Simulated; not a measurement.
# Cu2As: the cell at several levels of theory, part 2 of 2

Plane waves. Earlier steps stand in the parts before.

## 3. r2SCAN: cell and atoms

It starts from the cell of step 2.

input.yaml

```yaml
crystal:
  lattice:
    - [3.8404780679, 0.0, 0.0]
    - [0.0, 3.8404780679, 0.0]
    - [0.0, 0.0, 5.8812795305]
  atoms:
    - { symbol: Cu, position: [0.0, 0.0, 0.0] }
    - { symbol: Cu, position: [0.5, 0.5, 0.0] }
    - { symbol: Cu, position: [0.0, 0.5, 0.2985831014] }
    - { symbol: Cu, position: [0.5, 0.0, 0.7014168986] }
    - { symbol: As, position: [0.0, 0.5, 0.7130181164] }
    - { symbol: As, position: [0.5, 0.0, 0.2869818836] }
kpoints:
  mp_grid: { grid: [6, 6, 4] }
hamiltonian:
  xc: r2scan
scf:
  occupations: { method: fermi_dirac, width: 0.02 }
relax:
  f_tol: 0.005
  cell: {}
```

On the command line:

```bash
$ dft run input.yaml --threads 2 --pin off --max-ram 20275MiB --backend cpu --events-out ev --progress --plain --runs-dir out
```

What it wrote:

```text
Engine: dft, x86_64-unknown-linux-gnu
Pseudopotentials: kind: paw
Pseudopotential: Cu, paw, valence charge 19, recommended cutoff 500 eV (meta_gga), Cu.paw
Pseudopotential: As, paw, valence charge 15, recommended cutoff 500 eV (meta_gga), As.paw
Functional definition: r2SCAN
  parameter k0 = 0.174
  parameter k1 = 0.065
  parameter a1 = 4.9479
  exchange = r2scan_x(k0 = k0, k1 = k1, a1 = a1)
  correlation = r2scan_c
Crystal: 6 atoms, lattice volume = 86.745 Å³
Basis set: ecut = 500 eV, 2185 PW (Γ), exchange–correlation on 120×120×180 points (64 copies of the dense FFT grid, shifted against one another)
Bands: 64, of which v1, the nominal top of the filled ones, is band 53 counted from 1 (52 counted from 0)
Symmetry: 16 space group operations
Space group: P4/nmm (ITA 129), of the structure as read, at distance tolerance 4.4e-5 Å
k-points: 30 of 144
Non-local potential: Cu, projectors of the file, l = 0: 3, l = 1: 2, l = 2: 3, l = 3: 1
Non-local potential: As, projectors of the file, l = 0: 2, l = 1: 2, l = 2: 3, l = 3: 1
PAW form: soft (Blöchl's): semilocal exchange-correlation on the pseudo side does not see the compensation charge
PAW frozen core: Cu, regenerated for the run's functional (the file was generated under x = pbe(κ = 0.804, μ = 0.2195149727645171), c = pbe(β = 0.06672455060314922))
PAW frozen core: As, regenerated for the run's functional (the file was generated under x = pbe(κ = 0.804, μ = 0.2195149727645171), c = pbe(β = 0.06672455060314922))
PAW one-centre angular grid: Cu, 590 points (default); XC on 160 Gauss nodes
PAW one-centre angular grid: As, 590 points (default); XC on 160 Gauss nodes
Initial density: superposition of atomic densities (neutral atoms: chi_scale 0, normalization atom), corrected by the library's trained network
Initial wavefunctions: pseudopotential atomic-orbital guess
Functional: x = r2scan, c = r2scan; τ floored in thin density (d = 2e-4 eV/Å³)
SCF iter   1: F=—  HF=-36254.068961 eV  |F-HF|=—  |Δ(HF+E_count)|=         —  Δρ=3.38e-2  dr2=5.67e-1  dr2_τ=4.11e-3  ethr=1.77e-3  ⟨swp⟩=5.4  Hψ=6143  notcnv=0  defer=8
preconditioner: auto → LDOS  [metal: Δε(μ)=0.034 eV  Ē_g=9.971 eV  σ=0.020 eV  W_gap=0.39  n_scr=36 (ndim 8)  ℏωp=29.3 eV  f_vac=0.014  D(μ)=3.35/eV (n_scr^D=28)  β→1.0]
SCF iter   2: F=—  HF=-36254.220652 eV  |F-HF|=—  |Δ(HF+E_count)|=   1.52e-1  Δρ=3.99e-2  dr2=7.22e-1  dr2_τ=5.22e-3  ethr=5.35e-4  ⟨swp⟩=2.8  Hψ=4095  notcnv=0  defer=121
SCF iter   3: F=—  HF=-36253.993375 eV  |F-HF|=—  |Δ(HF+E_count)|=   2.27e-1  Δρ=5.70e-3  dr2=2.02e-2  dr2_τ=1.31e-3  ethr=5.35e-4  ⟨swp⟩=2.0  Hψ=2752  notcnv=0  defer=121
SCF iter   4: F=—  HF=-36253.991891 eV  |F-HF|=—  |Δ(HF+E_count)|=   1.48e-3  Δρ=5.21e-3  dr2=1.76e-2  dr2_τ=1.09e-4  ethr=1.91e-5  ⟨swp⟩=2.1  Hψ=3951  notcnv=0  defer=121
SCF iter   5: F=—  HF=-36253.988326 eV  |F-HF|=—  |Δ(HF+E_count)|=   3.56e-3  Δρ=1.03e-3  dr2=1.04e-3  dr2_τ=1.41e-5  ethr=1.66e-5  ⟨swp⟩=2.0  Hψ=2672  notcnv=0  defer=121
SCF iter   6: F=—  HF=-36253.988487 eV  |F-HF|=—  |Δ(HF+E_count)|=   1.61e-4  Δρ=6.85e-4  dr2=2.92e-4  dr2_τ=1.74e-6  ethr=9.85e-7  ⟨swp⟩=2.0  Hψ=2805  notcnv=0  defer=121
SCF iter   7: F=—  HF=-36253.988420 eV  |F-HF|=—  |Δ(HF+E_count)|=   6.69e-5  Δρ=1.70e-4  dr2=1.42e-5  dr2_τ=1.71e-7  ethr=2.75e-7  ⟨swp⟩=2.0  Hψ=2906  notcnv=0  defer=121
SCF iter   8: F=—  HF=-36253.988432 eV  |F-HF|=—  |Δ(HF+E_count)|=   1.16e-5  Δρ=3.05e-5  dr2=6.14e-7  dr2_τ=1.46e-8  ethr=1.34e-8  ⟨swp⟩=2.0  Hψ=2635  notcnv=0  defer=121
SCF iter   9: F=—  HF=-36253.988432 eV  |F-HF|=—  |Δ(HF+E_count)|=   3.36e-8  Δρ=1.40e-5  dr2=1.13e-7  dr2_τ=1.14e-9  ethr=9.43e-11  ⟨swp⟩=4.1  Hψ=6339  notcnv=0
SCF iter  10: F=-36253.988432 eV  HF=-36253.988432 eV  |F-HF|=2.90e-8  |Δ(HF+E_count)|=   7.65e-9  Δρ=6.03e-6  dr2=2.85e-8  dr2_τ=1.41e-10  ethr=9.43e-11  ⟨swp⟩=3.9  Hψ=5479  notcnv=0
SCF 1 converged in 10 iterations: F = -36253.988432 eV  dr2 = 2.85e-8
relax step   1: F+E_penalty+E_count = -36253.98843195 eV  Δ(F+E_penalty+E_count) = +0.000e0 eV  max|allowed force component| = 2.216e-1 eV/Å  Δτ_max = 0.0000 Å  P = -3.883 GPa  Ω = 86.745 Å³  (10 SCF iters, dr2 threshold 1.00e-7 eV, accepted)
Crystal: 6 atoms, lattice volume = 84.604 Å³
Basis set: ecut = 500 eV, 2165 PW (Γ), exchange–correlation on 120×120×180 points (64 copies of the dense FFT grid, shifted against one another)
Initial density: handed on by an earlier stage of this run
Initial wavefunctions: those handed on with the density
iter 1 solved again at ethr=2.62e-5 eV; its pass at ethr=3.10e-3 eV (dr2=2.77e-2 eV) is discarded
SCF iter   1: F=—  HF=-36253.978095 eV  |F-HF|=—  |Δ(HF+E_count)|=         —  Δρ=7.35e-3  dr2=2.79e-2  dr2_τ=3.44e-2  ethr=2.62e-5  ⟨swp⟩=2.8  Hψ=7693  notcnv=0
preconditioner: auto → LDOS  [insulator: Δε(μ)=0.048 eV  Ē_g=9.929 eV  σ=0.020 eV  W_gap=0.52  n_scr=36 (ndim 8)  ℏωp=29.7 eV  f_vac=0.014  D(μ)=2.67/eV (n_scr^D=20)  ε∞_Penn≈9.9  β→1.0]
SCF iter   2: F=—  HF=-36254.042187 eV  |F-HF|=—  |Δ(HF+E_count)|=   6.41e-2  Δρ=1.19e-2  dr2=6.33e-2  dr2_τ=2.76e-4  ethr=2.62e-5  ⟨swp⟩=2.7  Hψ=3925  notcnv=0  recentre
SCF iter   3: F=—  HF=-36254.024650 eV  |F-HF|=—  |Δ(HF+E_count)|=   1.75e-2  Δρ=1.58e-3  dr2=2.51e-3  dr2_τ=2.18e-5  ethr=2.62e-5  ⟨swp⟩=2.1  Hψ=4027  notcnv=0  defer=110
SCF iter   4: F=—  HF=-36254.024298 eV  |F-HF|=—  |Δ(HF+E_count)|=   3.52e-4  Δρ=6.73e-4  dr2=6.00e-4  dr2_τ=3.73e-6  ethr=2.37e-6  ⟨swp⟩=2.1  Hψ=2167  notcnv=0  defer=110
SCF iter   5: F=—  HF=-36254.024278 eV  |F-HF|=—  |Δ(HF+E_count)|=   1.96e-5  Δρ=7.49e-4  dr2=2.79e-4  dr2_τ=1.79e-6  ethr=5.66e-7  ⟨swp⟩=2.0  Hψ=2615  notcnv=0  defer=110
SCF iter   6: F=—  HF=-36254.024212 eV  |F-HF|=—  |Δ(HF+E_count)|=   6.62e-5  Δρ=7.19e-5  dr2=3.28e-6  dr2_τ=6.39e-8  ethr=2.64e-7  ⟨swp⟩=2.0  Hψ=2522  notcnv=0  defer=110
SCF iter   7: F=-36254.024213 eV  HF=-36254.024213 eV  |F-HF|=5.38e-9  |Δ(HF+E_count)|=   1.36e-6  Δρ=1.70e-5  dr2=1.48e-7  dr2_τ=3.32e-9  ethr=5.66e-10  ⟨swp⟩=4.0  Hψ=6306  notcnv=0
SCF 2 converged in 7 iterations: F = -36254.024213 eV  dr2 = 1.48e-7
relax step   2: F+E_penalty+E_count = -36254.02421330 eV  Δ(F+E_penalty+E_count) = -3.578e-2 eV  max|allowed force component| = 5.969e-2 eV/Å  Δτ_max = 0.0091 Å  P = -0.975 GPa  Ω = 84.604 Å³  energy of the carried Pulay correction = +9.797e-4 eV  (7 SCF iters, dr2 threshold 6.00e-7 eV, accepted)
Crystal: 6 atoms, lattice volume = 83.957 Å³
iter 1 solved again at ethr=3.01e-6 eV; its pass at ethr=3.10e-3 eV (dr2=3.19e-3 eV) is discarded
SCF iter   1: F=—  HF=-36254.022830 eV  |F-HF|=—  |Δ(HF+E_count)|=         —  Δρ=2.45e-3  dr2=3.13e-3  dr2_τ=3.21e-3  ethr=3.01e-6  ⟨swp⟩=2.0  Hψ=7298  notcnv=0
automatic band count: iteration 1 solves 61 bands in place of 64: the levels show a gap, and the empty bands left out lie too high to hold charge; the band table lists the bands solved (type scf.n_extra_bands for more)
preconditioner: auto → LDOS  [insulator: Δε(μ)=0.053 eV  Ē_g=8.698 eV  σ=0.020 eV  W_gap=0.53  n_scr=36 (ndim 8)  ℏωp=29.8 eV  f_vac=0.014  D(μ)=2.26/eV (n_scr^D=16)  ε∞_Penn≈12.7  β→1.0]
SCF iter   2: F=—  HF=-36254.029135 eV  |F-HF|=—  |Δ(HF+E_count)|=   6.31e-3  Δρ=4.15e-3  dr2=7.60e-3  dr2_τ=3.29e-5  ethr=2.95e-6  ⟨swp⟩=2.0  Hψ=3660  notcnv=0  recentre
SCF iter   3: F=—  HF=-36254.027064 eV  |F-HF|=—  |Δ(HF+E_count)|=   2.07e-3  Δρ=5.58e-4  dr2=2.77e-4  dr2_τ=2.47e-6  ethr=2.95e-6  ⟨swp⟩=4.8  Hψ=5207  notcnv=0  defer=114
automatic band count: iteration 3 solves 64 bands in place of 61: the levels no longer show a gap clear of their residuals, so the SCF keeps every band
SCF iter   4: F=—  HF=-36254.027018 eV  |F-HF|=—  |Δ(HF+E_count)|=   4.54e-5  Δρ=1.77e-4  dr2=4.12e-5  dr2_τ=3.47e-7  ethr=2.61e-7  ⟨swp⟩=1.2  Hψ=2227  notcnv=0  defer=114
SCF iter   5: F=—  HF=-36254.027018 eV  |F-HF|=—  |Δ(HF+E_count)|=   3.93e-8  Δρ=2.04e-4  dr2=2.09e-5  dr2_τ=1.20e-7  ethr=3.89e-8  ⟨swp⟩=2.0  Hψ=2558  notcnv=0  defer=114
SCF iter   6: F=—  HF=-36254.027014 eV  |F-HF|=—  |Δ(HF+E_count)|=   4.69e-6  Δρ=3.57e-5  dr2=6.09e-7  dr2_τ=6.80e-9  ethr=1.97e-8  ⟨swp⟩=2.0  Hψ=2507  notcnv=0  defer=114
SCF iter   7: F=-36254.027014 eV  HF=-36254.027014 eV  |F-HF|=4.38e-9  |Δ(HF+E_count)|=   9.15e-8  Δρ=3.96e-6  dr2=1.07e-8  dr2_τ=2.00e-10  ethr=5.66e-10  ⟨swp⟩=4.0  Hψ=5964  notcnv=0
SCF 3 converged in 7 iterations: F = -36254.027014 eV  dr2 = 1.07e-8
relax step   3: F+E_penalty+E_count = -36254.02701373 eV  Δ(F+E_penalty+E_count) = -2.800e-3 eV  max|allowed force component| = 3.852e-3 eV/Å  Δτ_max = 0.0045 Å  P = +0.053 GPa  Ω = 83.957 Å³  energy of the carried Pulay correction = +1.281e-3 eV  (7 SCF iters, dr2 threshold 6.00e-7 eV, accepted)
Crystal: 6 atoms, lattice volume = 83.992 Å³
iter 1 solved again at ethr=2.16e-8 eV; its pass at ethr=3.10e-3 eV (dr2=2.29e-5 eV) is discarded
SCF iter   1: F=—  HF=-36254.026683 eV  |F-HF|=—  |Δ(HF+E_count)|=         —  Δρ=1.98e-4  dr2=2.33e-5  dr2_τ=4.26e-4  ethr=2.16e-8  ⟨swp⟩=3.0  Hψ=7534  notcnv=0
automatic band count: iteration 1 solves 61 bands in place of 64: the levels show a gap, and the empty bands left out lie too high to hold charge; the band table lists the bands solved (type scf.n_extra_bands for more)
preconditioner: auto → LDOS  [insulator: Δε(μ)=0.054 eV  Ē_g=8.711 eV  σ=0.020 eV  W_gap=0.53  n_scr=36 (ndim 8)  ℏωp=29.8 eV  f_vac=0.014  D(μ)=2.10/eV (n_scr^D=14)  ε∞_Penn≈12.7  β→1.0]
SCF iter   2: F=—  HF=-36254.027098 eV  |F-HF|=—  |Δ(HF+E_count)|=   4.15e-4  Δρ=1.72e-4  dr2=1.77e-5  dr2_τ=7.70e-8  ethr=2.16e-8  ⟨swp⟩=2.1  Hψ=3425  notcnv=0
SCF iter   3: F=—  HF=-36254.027096 eV  |F-HF|=—  |Δ(HF+E_count)|=   2.10e-6  Δρ=8.81e-5  dr2=4.48e-6  dr2_τ=3.58e-8  ethr=1.67e-8  ⟨swp⟩=2.0  Hψ=3107  notcnv=0
SCF iter   4: F=—  HF=-36254.027096 eV  |F-HF|=—  |Δ(HF+E_count)|=   1.10e-7  Δρ=3.28e-5  dr2=4.79e-7  dr2_τ=9.41e-9  ethr=4.23e-9  ⟨swp⟩=2.0  Hψ=3119  notcnv=0
SCF iter   5: F=—  HF=-36254.027096 eV  |F-HF|=—  |Δ(HF+E_count)|=   1.35e-9  Δρ=1.07e-5  dr2=1.05e-7  dr2_τ=1.39e-9  ethr=4.52e-10  ⟨swp⟩=2.0  Hψ=2565  notcnv=0
SCF iter   6: F=-36254.027096 eV  HF=-36254.027096 eV  |F-HF|=6.82e-9  |Δ(HF+E_count)|=   9.26e-9  Δρ=3.53e-6  dr2=6.82e-9  dr2_τ=1.38e-10  ethr=4.25e-11  ⟨swp⟩=4.0  Hψ=5853  notcnv=0
SCF 4 converged in 6 iterations: F = -36254.027096 eV  dr2 = 6.82e-9
relax step   4: F+E_penalty+E_count = -36254.02709584 eV  Δ(F+E_penalty+E_count) = -8.212e-5 eV  max|allowed force component| = 3.090e-3 eV/Å  Δτ_max = 0.0014 Å  P = +0.032 GPa  Ω = 83.992 Å³  energy of the carried Pulay correction = +1.264e-3 eV  (6 SCF iters, dr2 threshold 4.50e-8 eV, accepted)
Initial wavefunctions: pseudopotential atomic-orbital guess (no wavefunctions were taken with the density)
iter 1 solved again at ethr=1.57e-8 eV; its pass at ethr=3.10e-3 eV (dr2=1.66e-5 eV) is discarded
SCF iter   1: F=—  HF=-36254.026002 eV  |F-HF|=—  |Δ(HF+E_count)|=         —  Δρ=5.25e-5  dr2=6.61e-7  dr2_τ=1.06e-6  ethr=1.57e-8  ⟨swp⟩=3.9  Hψ=11909  notcnv=0
preconditioner: auto → LDOS  [insulator: Δε(μ)=0.054 eV  Ē_g=10.029 eV  σ=0.020 eV  W_gap=0.53  n_scr=36 (ndim 8)  ℏωp=29.8 eV  f_vac=0.014  D(μ)=2.10/eV (n_scr^D=14)  ε∞_Penn≈9.8  β→1.0]
SCF iter   2: F=—  HF=-36254.026008 eV  |F-HF|=—  |Δ(HF+E_count)|=   5.96e-6  Δρ=1.33e-4  dr2=9.70e-6  dr2_τ=4.70e-8  ethr=6.23e-10  ⟨swp⟩=2.0  Hψ=3515  notcnv=0
SCF iter   3: F=—  HF=-36254.026006 eV  |F-HF|=—  |Δ(HF+E_count)|=   1.59e-6  Δρ=7.63e-5  dr2=2.53e-6  dr2_τ=1.98e-8  ethr=6.23e-10  ⟨swp⟩=2.2  Hψ=3538  notcnv=0
SCF iter   4: F=—  HF=-36254.026006 eV  |F-HF|=—  |Δ(HF+E_count)|=   8.00e-7  Δρ=1.29e-5  dr2=9.24e-8  dr2_τ=6.14e-9  ethr=6.23e-10  ⟨swp⟩=2.0  Hψ=3510  notcnv=0
SCF iter   5: F=—  HF=-36254.026006 eV  |F-HF|=—  |Δ(HF+E_count)|=   4.29e-9  Δρ=1.15e-5  dr2=7.05e-8  dr2_τ=6.04e-10  ethr=8.72e-11  ⟨swp⟩=2.0  Hψ=3450  notcnv=0
SCF iter   6: F=—  HF=-36254.026006 eV  |F-HF|=—  |Δ(HF+E_count)|=   1.24e-8  Δρ=3.78e-6  dr2=9.63e-9  dr2_τ=1.12e-10  ethr=6.66e-11  ⟨swp⟩=2.0  Hψ=2140  notcnv=0
SCF iter   7: F=—  HF=-36254.026006 eV  |F-HF|=—  |Δ(HF+E_count)|=   2.05e-9  Δρ=7.15e-7  dr2=3.23e-10  dr2_τ=3.93e-12  ethr=9.08e-12  ⟨swp⟩=2.0  Hψ=2535  notcnv=0
SCF iter   8: F=-36254.026006 eV  HF=-36254.026006 eV  |F-HF|=1.46e-11  |Δ(HF+E_count)|=    0.00e0  Δρ=7.62e-8  dr2=2.89e-12  dr2_τ=1.43e-13  ethr=1.00e-12  ⟨swp⟩=3.0  Hψ=6666  notcnv=0
SCF 5 converged in 8 iterations: F = -36254.026006 eV  dr2 = 2.89e-12
relax step   5: F+E_penalty+E_count = -36254.02600565 eV  Δ(F+E_penalty+E_count) = +1.090e-3 eV  max|allowed force component| = 2.924e-3 eV/Å  Δτ_max = 0.0000 Å  P = +0.014 GPa  Ω = 83.992 Å³  stress off target by 1.45e-2 GPa  SCF on the basis re-selected at this cell (its energy is not comparable with the rows above)  (8 SCF iters)
basis re-selected at this cell: Δ(F+E_penalty+E_count) = +1.090e-3 eV, ΔP = -0.018 GPa vs the last step (what re-selecting the basis moved, of the pressure what is left beyond the Pulay correction that the steps carried, after the strain that the cell walked since its last selection, with what the two solves' SCF thresholds leave and, on support functions, any second-order correction that the steps lacked; it is no measure of the basis error at this ecutwfc). This SCF's stress stands 1.45e-2 GPa from its target on what of the cell is left free (relax.cell.stress_tol is 5.00e-2 GPa) and its largest allowed force component is 2.92e-3 eV/Å (relax.f_tol is 5.00e-3 eV/Å): within both
SCF converged after 8 iterations
Free energy (F): -36254.026006 eV
Harris-Foulkes:  -36254.026006 eV  (|F-HF|=1.46e-11)
Internal energy: -36254.023208 eV  (E = F + TS)
E sigma→0 (E₀):  -36254.024607 eV
Entropy (-TS):   -0.002798 eV (-0.466 meV/atom)
Fermi energy:    15.079408 eV
--- Per-component energies (eV) ---
  E_band       = -2030.371231
  E_kinetic    = 1406.009245
  E_local      = -21089.731007  (includes V_loc(G=0)·N_el)
  E_nonlocal   = 259.229724
  E_hartree    = 9783.536205
  E_xc         = -482.562254
  E_vxc        = -665.399176  (∫ρ·V_xc dr)
  E_paw        = -10422.790185  (= ΣΔE_a)
  E_vpaw       = -1551.702388  (= ΣTr[D̂ρ^β])
  E_aug_tail   = 0.000549  (compensation charges beyond the density's cutoff)
  E_vtau       = 44.149336  (kinetic-family band-sum trace: ∫τ·v_τ [+ j·A + Jᵃ·Aᵃ] dr)
  E_ewald      = -15703.596238
  E_core_change = -4.119247  (= ΣΔE_core)
  E_smearing   = -0.002798  (= −TS)
  E_closure    = 0.000000  (closes the sum)
  Σ components = -36254.026006   (vs F -36254.026006, Δ=0.00e0)
--- Forces (eV/Å), atoms counted from 1 ---
  atom   1  Cu    -0.00000000     0.00000000     0.00000000
  atom   2  Cu     0.00000000     0.00000000    -0.00000000
  atom   3  Cu     0.00000000     0.00000000     0.00292423
  atom   4  Cu    -0.00000000     0.00000000    -0.00292423
  atom   5  As    -0.00000000     0.00000000    -0.00243200
  atom   6  As     0.00000000     0.00000000     0.00243200
  max |Σ_I F_I| component: 1.73e-18 eV/Å
--- Stress (GPa, compression-positive) ---
        0.014240       0.000000      -0.000000
        0.000000       0.014240      -0.000000
       -0.000000      -0.000000       0.014466
  P = ⅓ Tr σ = 0.0143 GPa (0.143 kbar)
--- Relaxed structure (4 steps of the walk, 4 accepted, 1 SCFs on fresh bases) ---
  F+E_penalty+E_count = -36254.02600565 eV   max|allowed force component| = 2.924e-3 eV/Å   (the final SCF, on the basis selected at the relaxed cell)
  cell:  # Å, volume = 83.9923 Å³
    - [3.8025982029178134, 1.044299312933614e-34, 0.0]
    - [1.044299312933614e-34, 3.8025982029178134, 0.0]
    - [0.0, 0.0, 5.808694664915096]
  atoms:
    - { symbol: Cu, position: [-2.1548047101109978e-36, 2.6118844971042397e-37, 4.915946909683583e-20] }
    - { symbol: Cu, position: [0.49999999999999994, 0.49999999999999994, 4.915946909683583e-20] }
    - { symbol: Cu, position: [1.1753480236969053e-36, 0.49999999999999994, 0.2997121930068425] }
    - { symbol: Cu, position: [0.49999999999999994, -1.305942248552122e-36, 0.7002878069931575] }
    - { symbol: As, position: [9.794566864140882e-37, 0.49999999999999994, 0.7153921098483091] }
    - { symbol: As, position: [0.49999999999999994, 2.611884497104228e-37, 0.28460789015169075] }
```

Wall time 34 s (2 threads of AMD EPYC 7R13 (Zen 3), shared host); peak memory 0.69 GiB.

Ionic steps:

| step | energy change (meV/atom) | largest force (eV/Å) | pressure (GPa) | volume (Å³/atom) |
| --- | --- | --- | --- | --- |
| 1 | 0.0 | 0.2216 | -3.88 | 14.457 |
| 2 | -6.0 | 0.0597 | -0.98 | 14.101 |
| 3 | -6.4 | 0.0039 | 0.05 | 13.993 |
| 4 | -6.4 | 0.0031 | 0.03 | 13.999 |
| 5 | -6.3 | 0.0029 | 0.01 | 13.999 |

Step 5 solves the same cell on a plane-wave basis chosen anew, so the energy can jump there without a move.

The table lists every geometry solved, with passes on a fresh basis, whose energies don't compare exactly with the rows above.

|  | before | after | change |
| --- | --- | --- | --- |
| a (Å) | 3.840 | 3.803 | -0.99 % |
| c (Å) | 5.881 | 5.809 | -1.23 % |
| volume (Å³/atom) | 14.457 | 13.999 | -3.17 % |
| shortest distance (Å) | 2.437 | 2.415 | -0.94 % |
| space group | P4/nmm | P4/nmm | same |

## 4. The cells side by side

This closing draws on all 2 parts.

| level | a (Å) | c (Å) | volume (Å³/atom) | space group | SCF geometries |
| --- | --- | --- | --- | --- | --- |
| PBE | 3.840 | 5.881 | 14.457 | P4/nmm | 6 |
| r2SCAN | 3.803 | 5.809 | 13.999 | P4/nmm | 5 |

In words: The first relaxation changed the volume by +1.7 % from the start. The volume runs from r2SCAN (least) to PBE (most), a spread of 3.3 %, or 1.1 % in length if all axes shared it alike.
